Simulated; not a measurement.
# LuPd: stress in a strained cell

Aim: deform LuPd (zz strain of +1 %) and compute stress, forces and field gradients with LAPW, PAW and all-electron datasets made for the crystal.

Method: DFT PBEsol, scalar-relativistic.

**1. The starting structure**

The structure is cubic, space group Pm-3m (No. 221). The conventional cell has a = 3.415 Å, b = 3.415 Å, c = 3.415 Å, α = 90.00°, β = 90.00°, γ = 90.00°. Around Lu (site symmetry m-3m) lie 8 Pd at 2.96 Å. Around Pd (site symmetry m-3m) lie 8 Lu at 2.96 Å.

Structure file:

```cif
data_structure
_symmetry_space_group_name_H-M 'P 1'
_symmetry_Int_Tables_number 1
_cell_length_a 3.4150
_cell_length_b 3.4150
_cell_length_c 3.4150
_cell_angle_alpha 90.000
_cell_angle_beta 90.000
_cell_angle_gamma 90.000
_cell_volume 39.83
loop_
_atom_site_label
_atom_site_type_symbol
_atom_site_fract_x
_atom_site_fract_y
_atom_site_fract_z
_atom_site_occupancy
Lu1 Lu 0.00000 0.00000 0.00000 1
Pd1 Pd 0.50000 0.50000 0.50000 1
```

Atoms are numbered in the order of the input: Lu1, Pd2.

**2. The deformed structure**

Space group Pm-3m before, P4/mmm after.

**3. LAPW, all electrons**

The input, input.yaml:

```yaml
crystal:
  lattice:
    - [3.415, 0.0, 0.0]
    - [0.0, 3.415, 0.0]
    - [0.0, 0.0, 3.44915]
  atoms:
    - { symbol: Lu, position: [0.0, 0.0, 0.0] }
    - { symbol: Pd, position: [0.5, 0.5, 0.5] }
kpoints:
  mp_grid: { grid: [10, 10, 10] }
  band_path:
    path:
      - [0.0, 0.0, 0.0]
      - [0.0, 0.5, 0.0]
      - [0.5, 0.5, 0.0]
      - [0.0, 0.0, 0.0]
      - [0.0, 0.0, 0.5]
      - [0.0, 0.5, 0.5]
      - [0.5, 0.5, 0.5]
      - [0.0, 0.0, 0.5]
      - [0.0, 0.5, 0.0]
    npoints: 5
scf:
  occupations: { method: fermi_dirac, width: 0.05 }
hamiltonian:
  xc: pbesol
  pseudopotentials: { kind: all_electron, lapw: { basis_error: 0.0005 } }
output:
  forces: true
  stress: true
  eigenvalues: true
```

Launch:

```
> dft run input.yaml --threads 1 --pin off --max-ram 3072MiB --backend cpu --events-out ev --progress --plain --runs-dir out
```

Output:

```text
LAPW: plane waves up to 8.191 Å⁻¹, error target 5.0e-4 eV per atom; small_component_spin mean_spin; Pd in spheres of 1.447 Å, 28 of its electrons in bands, Dirac shells []; Lu in spheres of 1.520 Å, 41 of its electrons in bands, Dirac shells []
Engine: dft
Pseudopotentials: kind: all_electron
Pseudopotential: Lu, LAPW, valence charge 41, Koelling and Harmon's equation, gaussian nucleus
Pseudopotential: Pd, LAPW, valence charge 28, Koelling and Harmon's equation, gaussian nucleus
Functional definition: PBEsol
  exchange = pbesol_x
  correlation = pbesol_c
Crystal: 2 atoms, lattice volume = 40.225 Å³
Basis set: ecut = 255.62103723091496 eV, 373 PW (Γ), exchange–correlation at level 2
Bands: 42, of which v1, the nominal top of the filled ones, is band 35 counted from 1 (34 counted from 0)
Symmetry: 16 space group operations
Space group: P4/mmm (ITA 123), of the structure as read, at distance tolerance 3.4e-5 Å
k-points: 126 of 1000
Non-local potential: Lu, projectors of the file, none
Non-local potential: Pd, projectors of the file, none
Initial density: superposition of atomic densities (chi_scale 0.1, normalization cell, long waves kept (reshape's long-wave potential 0.00 eV rms))
Initial wavefunctions: plane waves of lowest kinetic energy (no species holds an atomic orbital)
Functional: x = pbesol(κ = 0.804, μ = 0.12345679012345678), c = pbesol(β = 0.046)
iter 1 solved again at ethr=7.13e-3 eV; its pass at ethr=1.00e-1 eV (dr2=4.92e0 eV) is discarded
SCF iter   1: F=—  HF=-533367.510724 eV  |F-HF|=—  |Δ(HF+E_count)|=         —  Δρ=8.56e-2  dr2=4.92e0  ethr=7.13e-3  ⟨swp⟩=2.0  Hψ=30378  notcnv=0
preconditioner: auto → Kerker (q_TF=auto, 2.985 Å⁻¹)  [metal: Δε(μ)=0.012 eV  Ē_g=13.204 eV  σ=0.050 eV  W_gap=0.06  n_scr=18 (ndim 8)  ℏωp=33.6 eV  f_vac=0.000  D(μ)=2.51/eV (n_scr^D=26)]
SCF iter   2: F=—  HF=-533370.677448 eV  |F-HF|=—  |Δ(HF+E_count)|=    3.17e0  Δρ=6.17e-2  dr2=2.88e0  ethr=7.13e-3  ⟨swp⟩=2.2  Hψ=15014  notcnv=0
SCF iter   3: F=—  HF=-533364.815335 eV  |F-HF|=—  |Δ(HF+E_count)|=    5.86e0  Δρ=2.34e-2  dr2=4.57e-1  ethr=4.18e-3  ⟨swp⟩=2.2  Hψ=14971  notcnv=0
SCF iter   4: F=—  HF=-533364.435215 eV  |F-HF|=—  |Δ(HF+E_count)|=   3.80e-1  Δρ=8.72e-3  dr2=4.69e-2  ethr=6.62e-4  ⟨swp⟩=2.0  Hψ=16561  notcnv=0
SCF iter   5: F=—  HF=-533364.426691 eV  |F-HF|=—  |Δ(HF+E_count)|=         —  Δρ=3.36e-3  dr2=5.87e-3  ethr=6.80e-5  ⟨swp⟩=2.0  Hψ=15722  notcnv=0
the basis was enlarged: its passes take 135.4 KiB over the memory plan, 1 of 1 planned eigensolver slots
SCF iter   6: F=—  HF=-533364.430179 eV  |F-HF|=—  |Δ(HF+E_count)|=   3.49e-3  Δρ=3.09e-3  dr2=7.48e-3  ethr=8.51e-6  ⟨swp⟩=2.0  Hψ=15657  notcnv=0
SCF iter   7: F=—  HF=-533364.424327 eV  |F-HF|=—  |Δ(HF+E_count)|=   5.85e-3  Δρ=1.86e-3  dr2=3.05e-3  ethr=8.51e-6  ⟨swp⟩=2.0  Hψ=15657  notcnv=0
SCF iter   8: F=—  HF=-533364.423678 eV  |F-HF|=—  |Δ(HF+E_count)|=   6.49e-4  Δρ=1.21e-3  dr2=1.32e-3  ethr=4.41e-6  ⟨swp⟩=2.0  Hψ=15625  notcnv=0
SCF iter   9: F=—  HF=-533364.423230 eV  |F-HF|=—  |Δ(HF+E_count)|=   4.49e-4  Δρ=5.92e-4  dr2=3.04e-4  ethr=1.92e-6  ⟨swp⟩=2.0  Hψ=15520  notcnv=0
iter 10 solved again at ethr=1.19e-8 eV; its pass at ethr=4.40e-7 eV (dr2=8.19e-6 eV) is discarded
SCF iter  10: F=—  HF=-533364.423109 eV  |F-HF|=—  |Δ(HF+E_count)|=   1.21e-4  Δρ=1.05e-4  dr2=8.19e-6  ethr=1.19e-8  ⟨swp⟩=2.0  Hψ=26469  notcnv=0
SCF iter  11: F=—  HF=-533364.423109 eV  |F-HF|=—  |Δ(HF+E_count)|=   1.62e-7  Δρ=3.82e-5  dr2=9.91e-7  ethr=1.19e-8  ⟨swp⟩=2.0  Hψ=15655  notcnv=0
SCF iter  12: F=—  HF=-533364.423109 eV  |F-HF|=—  |Δ(HF+E_count)|=   1.92e-7  Δρ=1.36e-5  dr2=8.00e-8  ethr=1.44e-9  ⟨swp⟩=2.0  Hψ=15655  notcnv=0
SCF iter  13: F=—  HF=-533364.423109 eV  |F-HF|=—  |Δ(HF+E_count)|=   6.40e-8  Δρ=1.10e-5  dr2=7.49e-8  ethr=1.16e-10  ⟨swp⟩=2.0  Hψ=15655  notcnv=0
SCF iter  14: F=-533364.423109 eV  HF=-533364.423109 eV  |F-HF|=8.38e-9  |Δ(HF+E_count)|=   7.80e-8  Δρ=2.16e-6  dr2=1.96e-9  ethr=1.09e-10  ⟨swp⟩=2.0  Hψ=15655  notcnv=0
SCF 1 converged in 14 iterations: F = -533364.423109 eV  dr2 = 1.96e-9
NSCF: frozen V_eff on 41 k-points
SCF converged after 14 iterations
Free energy (F): -533364.423109 eV
Harris-Foulkes:  -533364.423109 eV  (|F-HF|=8.38e-9)
Internal energy: -533364.408188 eV  (E = F + TS)
E sigma→0 (E₀):  -533364.415649 eV
Entropy (-TS):   -0.014921 eV (-7.460 meV/atom)
Fermi energy:    19.138582 eV
--- Per-component energies (eV) ---
  E_band       = -6771.128607
  E_kinetic    = 582552.888604
  E_xc         = -11943.034368
  E_electrostatic = -1103974.262424  (all electrons and nuclei)
  E_smearing   = -0.014921  (= −TS)
  E_closure    = 0.000000  (closes the sum)
  E_atoms      = -533353.263215  (free atoms, spherical and without spin; not in F)
  Σ components = -533364.423109   (vs F -533364.423109, Δ=0.00e0)
  Basis errors (estimates in eV, not in F): energy 1.3e-4 per atom: plane waves 1.1e-4 (5.5e-5 summed), levels above the bands 5.9e-75, relativity 2.3e-8, radial functions 2.1e-5, core shells 1.1e-8; eigenvalues (radial functions only) 1.2e-6; not estimated: angular momenta, meshes, grids; target (lapw.basis_error) 5.0e-4; muffin-tin radii Pd 1.447 Å, Lu 1.520 Å
--- Forces (eV/Å), atoms counted from 1 ---
  atom   1  Lu    -0.00000000    -0.00000000     0.00000000
  atom   2  Pd     0.00000000     0.00000000     0.00000000
  max |Σ_I F_I| component: 1.18e-30 eV/Å
--- Stress (GPa, compression-positive) ---
       -3.089287       0.000000       0.000000
        0.000000      -3.089287       0.000000
        0.000000       0.000000      -3.376697
  P = ⅓ Tr σ = -3.1851 GPa (-31.851 kbar)
--- Band table (eV; the first three rows and the last of 126) ---
  k-point 0: bands = ["-333.4460", "-333.4460", "-333.4440", "-305.9803", "-305.9801", "-305.9799", "-305.9799", "-305.9789", "-167.6549", "-167.6527", "-167.6439", "-167.6426", "-167.6426", "-65.5627", "-37.0931", "-31.3056", "-31.3049", "-31.3049", "-7.6691", "-7.6592", "-7.6592", "12.0256", "14.1403", "14.1425", "14.1425", "14.1525", "14.1536", "14.1536", "14.1799", "14.6490", "14.6563", "16.2872", "16.2872", "16.3223", "20.7816", "20.8507", "24.9227", "24.9227", "24.9573", "26.1162", "26.3615", "26.3615"]
  k-point 1: bands = ["-333.4460", "-333.4460", "-333.4440", "-305.9803", "-305.9801", "-305.9799", "-305.9799", "-305.9789", "-167.6549", "-167.6527", "-167.6439", "-167.6426", "-167.6426", "-65.5627", "-37.0922", "-31.3069", "-31.3048", "-31.3048", "-7.6981", "-7.6575", "-7.6575", "12.2061", "14.1133", "14.1408", "14.1408", "14.1446", "14.1546", "14.1546", "14.1732", "14.7398", "14.7437", "16.2761", "16.2761", "16.3503", "20.6739", "20.8403", "24.1033", "24.1033", "24.8987", "25.5718", "27.3416", "27.3416"]
  k-point 2: bands = ["-333.4460", "-333.4460", "-333.4440", "-305.9803", "-305.9801", "-305.9799", "-305.9799", "-305.9789", "-167.6549", "-167.6527", "-167.6439", "-167.6426", "-167.6426", "-65.5625", "-37.0899", "-31.3103", "-31.3044", "-31.3044", "-7.7730", "-7.6530", "-7.6530", "12.7263", "14.0645", "14.1287", "14.1315", "14.1315", "14.1561", "14.1624", "14.1624", "14.9461", "14.9877", "16.2492", "16.2492", "16.4241", "20.3829", "20.6166", "23.0323", "23.0323", "24.7457", "24.7542", "28.8972", "28.8972"]
  k-point 125: bands = ["-333.4460", "-333.4460", "-333.4440", "-305.9803", "-305.9801", "-305.9799", "-305.9799", "-305.9789", "-167.6549", "-167.6527", "-167.6439", "-167.6426", "-167.6426", "-65.5606", "-37.0596", "-31.3199", "-31.3199", "-31.3182", "-7.9090", "-7.9090", "-7.8888", "14.1147", "14.1353", "14.1353", "14.1397", "14.1832", "14.1832", "14.1841", "15.4997", "15.5213", "15.5213", "17.0954", "17.1229", "17.9295", "17.9731", "17.9731", "23.4539", "26.0731", "26.1743", "26.7606", "26.7606", "26.7799"]
```

It took 67 s on 1 thread of Intel Xeon Platinum 8488C (Sapphire Rapids), shared host; peak memory 0.71 GiB.

Result: pressure -3.19 GPa; no gap.

**4. PAW on the default files**

The input, input.yaml:

```yaml
crystal:
  lattice:
    - [3.415, 0.0, 0.0]
    - [0.0, 3.415, 0.0]
    - [0.0, 0.0, 3.44915]
  atoms:
    - { symbol: Lu, position: [0.0, 0.0, 0.0] }
    - { symbol: Pd, position: [0.5, 0.5, 0.5] }
kpoints:
  mp_grid: { grid: [10, 10, 10] }
scf:
  occupations: { method: fermi_dirac, width: 0.05 }
hamiltonian:
  xc: pbesol
  pseudopotentials: { kind: paw }
output:
  forces: true
  stress: true
  eigenvalues: true
  efg: { contact_densities: true }
  write_density: true
  write_potential: true
  elf: true
  volumetric_format: npy
```

Launch:

```
> dft run input.yaml --threads 1 --pin off --max-ram 3072MiB --backend cpu --events-out ev --progress --plain --runs-dir out
```

Output:

```text
Pd, Lu: output.efg is read without spin–orbit coupling, which moves field gradients at and beside such atoms by some per cent and up to a factor of two; PAW files take it under magnetization.noncollinear and magnetization.spin_orbit
Engine: dft
Pseudopotentials: kind: paw
Pseudopotential: Lu, paw, valence charge 25, recommended cutoff 420 eV (normal)
Pseudopotential: Pd, paw, valence charge 18, recommended cutoff 420 eV (normal)
Functional definition: PBEsol
  exchange = pbesol_x
  correlation = pbesol_c
Crystal: 2 atoms, lattice volume = 40.225 Å³
Basis set: ecut = 420 eV, 759 PW (Γ), exchange–correlation on 48×48×48 points (8 copies of the dense FFT grid, shifted against one another)
Bands: 26, of which v1, the nominal top of the filled ones, is band 22 counted from 1 (21 counted from 0)
Symmetry: 16 space group operations
Space group: P4/mmm (ITA 123), of the structure as read, at distance tolerance 3.4e-5 Å
k-points: 126 of 1000
Non-local potential: Lu, projectors of the file, l = 0: 3, l = 1: 2, l = 2: 2, l = 3: 3
Non-local potential: Pd, projectors of the file, l = 0: 2, l = 1: 2, l = 2: 2, l = 3: 1
PAW form: soft (Blöchl's): semilocal exchange-correlation on the pseudo side does not see the compensation charge
PAW frozen core: Lu, regenerated for the run's functional, and the local potential with it (the file was generated under x = pbe(κ = 0.804, μ = 0.2195149727645171), c = pbe(β = 0.06672455060314922))
PAW frozen core: Pd, regenerated for the run's functional, and the local potential with it (the file was generated under x = pbe(κ = 0.804, μ = 0.2195149727645171), c = pbe(β = 0.06672455060314922))
PAW one-centre angular grid: Lu, 590 points (default); XC on 64 Gauss nodes
PAW one-centre angular grid: Pd, 590 points (default); XC on 64 Gauss nodes
Initial density: superposition of atomic densities (neutral atoms: chi_scale 0, normalization atom), corrected by the library's trained network
Initial wavefunctions: pseudopotential atomic-orbital guess
Functional: x = pbesol(κ = 0.804, μ = 0.12345679012345678), c = pbesol(β = 0.046)
SCF iter   1: F=—  HF=-21519.938178 eV  |F-HF|=—  |Δ(HF+E_count)|=         —  Δρ=1.11e-2  dr2=6.66e-2  ethr=1.77e-3  ⟨swp⟩=5.8  Hψ=15713  notcnv=0
preconditioner: auto → Kerker (q_TF=auto, 2.759 Å⁻¹)  [metal: Δε(μ)=0.005 eV  Ē_g=11.121 eV  σ=0.050 eV  W_gap=0.03  n_scr=18 (ndim 8)  ℏωp=33.6 eV  f_vac=0.000  D(μ)=1.96/eV (n_scr^D=18)]
SCF iter   2: F=—  HF=-21519.925817 eV  |F-HF|=—  |Δ(HF+E_count)|=   1.24e-2  Δρ=4.17e-3  dr2=1.07e-2  ethr=1.55e-4  ⟨swp⟩=2.7  Hψ=7475  notcnv=0  defer=4
SCF iter   3: F=—  HF=-21519.925557 eV  |F-HF|=—  |Δ(HF+E_count)|=   2.60e-4  Δρ=2.33e-3  dr2=2.42e-3  ethr=2.50e-5  ⟨swp⟩=2.8  Hψ=7072  notcnv=0  defer=5
SCF iter   4: F=—  HF=-21519.923607 eV  |F-HF|=—  |Δ(HF+E_count)|=   1.95e-3  Δρ=1.02e-3  dr2=5.54e-4  ethr=5.64e-6  ⟨swp⟩=3.2  Hψ=7049  notcnv=0  defer=7
SCF iter   5: F=—  HF=-21519.923445 eV  |F-HF|=—  |Δ(HF+E_count)|=   1.62e-4  Δρ=2.53e-4  dr2=3.44e-5  ethr=1.29e-6  ⟨swp⟩=2.2  Hψ=6748  notcnv=0  defer=7
SCF iter   6: F=—  HF=-21519.923438 eV  |F-HF|=—  |Δ(HF+E_count)|=   6.73e-6  Δρ=9.03e-5  dr2=4.16e-6  ethr=7.99e-8  ⟨swp⟩=2.7  Hψ=7021  notcnv=0  defer=7
SCF iter   7: F=—  HF=-21519.923437 eV  |F-HF|=—  |Δ(HF+E_count)|=   1.12e-6  Δρ=1.98e-5  dr2=1.91e-7  ethr=9.68e-9  ⟨swp⟩=2.0  Hψ=5630  notcnv=0  defer=7
SCF iter   8: F=-21519.923437 eV  HF=-21519.923437 eV  |F-HF|=6.69e-8  |Δ(HF+E_count)|=   1.32e-7  Δρ=3.49e-6  dr2=2.80e-9  ethr=2.33e-10  ⟨swp⟩=13.7  Hψ=36512  notcnv=0
SCF 1 converged in 8 iterations: F = -21519.923437 eV  dr2 = 2.80e-9
  Residual-converged pass: ⟨swp⟩=1.0  Hψ=3784  notcnv=0  max |occ|·‖R‖ = 7.1e-9 eV (tolerance 1.0e-8 eV)  dr2=2.80e-9  dr2_onsite=9.99e-8  max |Δocc| = 7.9e-12
SCF converged after 8 iterations
Free energy (F): -21519.923437 eV
Harris-Foulkes:  -21519.923437 eV  (|F-HF|=6.69e-8)
Internal energy: -21519.908514 eV  (E = F + TS)
E sigma→0 (E₀):  -21519.915976 eV
Entropy (-TS):   -0.014922 eV (-7.461 meV/atom)
Fermi energy:    17.593784 eV
--- Per-component energies (eV) ---
  E_band       = -100.515843
  E_kinetic    = 934.205606
  E_local      = -8127.661783  (includes V_loc(G=0)·N_el)
  E_nonlocal   = 800.184375
  E_hartree    = 3372.140222
  E_xc         = -385.110030
  E_vxc        = -469.886646  (∫ρ·V_xc dr)
  E_paw        = -10940.593035  (= ΣΔE_a)
  E_vpaw       = 18.364628  (= ΣTr[D̂ρ^β])
  E_aug_tail   = 0.000225  (compensation charges beyond the density's cutoff)
  E_ewald      = -7174.568785
  E_core_change = 1.494692  (= ΣΔE_core)
  E_smearing   = -0.014922  (= −TS)
  E_closure    = 0.000000  (closes the sum)
  Σ components = -21519.923437   (vs F -21519.923437, Δ=0.00e0)
--- Forces (eV/Å), atoms counted from 1 ---
  atom   1  Lu    -0.00000000     0.00000000     0.00000000
  atom   2  Pd     0.00000000     0.00000000     0.00000000
  max |Σ_I F_I| component: 1.04e-28 eV/Å
--- Stress (GPa, compression-positive) ---
       -3.092120       0.000000       0.000000
        0.000000      -3.092120       0.000000
        0.000000       0.000000      -3.379844
  P = ⅓ Tr σ = -3.1880 GPa (-31.880 kbar)
--- PAW observables at the nuclei: V_zz in 10²¹ V/m², potentials from the cell's mean, atoms counted from 1 ---
  atom   1  Lu V_zz =    -0.548796   η = 0.0000   by run symmetry: allowed
            electrostatic potential = -13873.438587 V   contact ρ = 6956098.187588 e/Å³
  atom   2  Pd V_zz =    -0.294254   η = 0.0000   by run symmetry: allowed
            electrostatic potential = -7252.546061 V   contact ρ = 864384.043752 e/Å³
--- Band table (eV; the first three rows and the last of 126) ---
  k-point 0: bands = ["-67.1200", "-38.6359", "-32.8585", "-32.8578", "-32.8578", "-9.2126", "-9.2028", "-9.2028", "10.4814", "12.6058", "12.6079", "12.6079", "12.6180", "12.6190", "12.6190", "12.6455", "13.1063", "13.1137", "14.7429", "14.7429", "14.7780", "19.2358", "19.3049", "23.3774", "23.3774", "23.4119"]
  k-point 1: bands = ["-67.1199", "-38.6350", "-32.8598", "-32.8577", "-32.8577", "-9.2416", "-9.2011", "-9.2011", "10.6621", "12.5784", "12.6062", "12.6062", "12.6100", "12.6200", "12.6200", "12.6387", "13.1975", "13.2010", "14.7319", "14.7319", "14.8061", "19.1281", "19.2947", "22.5581", "22.5581", "23.3533"]
  k-point 2: bands = ["-67.1198", "-38.6328", "-32.8633", "-32.8573", "-32.8573", "-9.3167", "-9.1966", "-9.1966", "11.1825", "12.5293", "12.5941", "12.5968", "12.5968", "12.6216", "12.6278", "12.6278", "13.4040", "13.4447", "14.7052", "14.7052", "14.8800", "18.8370", "19.0714", "21.4871", "21.4871", "23.2003"]
  k-point 125: bands = ["-67.1179", "-38.6024", "-32.8727", "-32.8727", "-32.8711", "-9.4526", "-9.4526", "-9.4323", "12.5801", "12.6008", "12.6008", "12.6051", "12.6487", "12.6487", "12.6496", "13.9565", "13.9781", "13.9781", "15.5505", "15.5780", "16.3846", "16.4283", "16.4283", "21.9014", "24.5275", "24.6286"]
```

Run time: 8.9 s. Hardware: 1 thread of Intel Xeon Platinum 8488C (Sapphire Rapids), shared host; peak memory 0.52 GiB.

Result: pressure -3.19 GPa; no gap; Vzz Lu1 -0.55 (η = 0.00), Pd2 -0.29 (η = 0.00) (10²¹ V/m²).

Density in a lattice plane of the grid's cell (edges 3.42 and 3.45 Å, at 0.000 of the third edge), which holds Lu.

Ten even steps from ' ' (0.10 e/Å³) to '@' (47.47 e/Å³):
```
%%**++--..                              ..--++**
====--..                                  ..--==
::::..                                      ..::
                                                
                                                
                                                
                                                
                                                
                                                
                                                
                                                
                                                
                                                
                                                
                                                
                                                
::::..                                      ..::
====--..                                  ..--==
%%**++--..                              ..--++**
@@%%**--..                              ..--**%%
```
Columns run along the first of these edges and rows up along the second, over one cell in 24 and 20 even steps from the bottom left corner. Atoms in the plane (fractional): Lu at (0.00, 0.00).

ELF in the same plane.

Ten even steps from '0' (0.07) to '9' (0.86):
```
999998520000000002589999
999997410000100001479999
999875310001110001357899
887653100012221000135678
554321000123332100012345
221100011233333211000112
000000112333333321100000
000001223333333332210000
000112233333233333221100
001122333332223333322110
000112233333233333221100
000001223333333332210000
000000112333333321100000
221100011233333211000112
554321000123332100012345
887653100012221000135678
999875310001110001357899
999997410000100001479999
999998520000000002589999
999998520000000002589999
```
Columns run along the first of these edges and rows up along the second, over one cell in 24 and 20 even steps from the bottom left corner. Atoms in the plane (fractional): Lu at (0.00, 0.00).

Both are smooth fields of the valence electrons: close to the nuclei they are not physical.

[end of part 1 of 2]
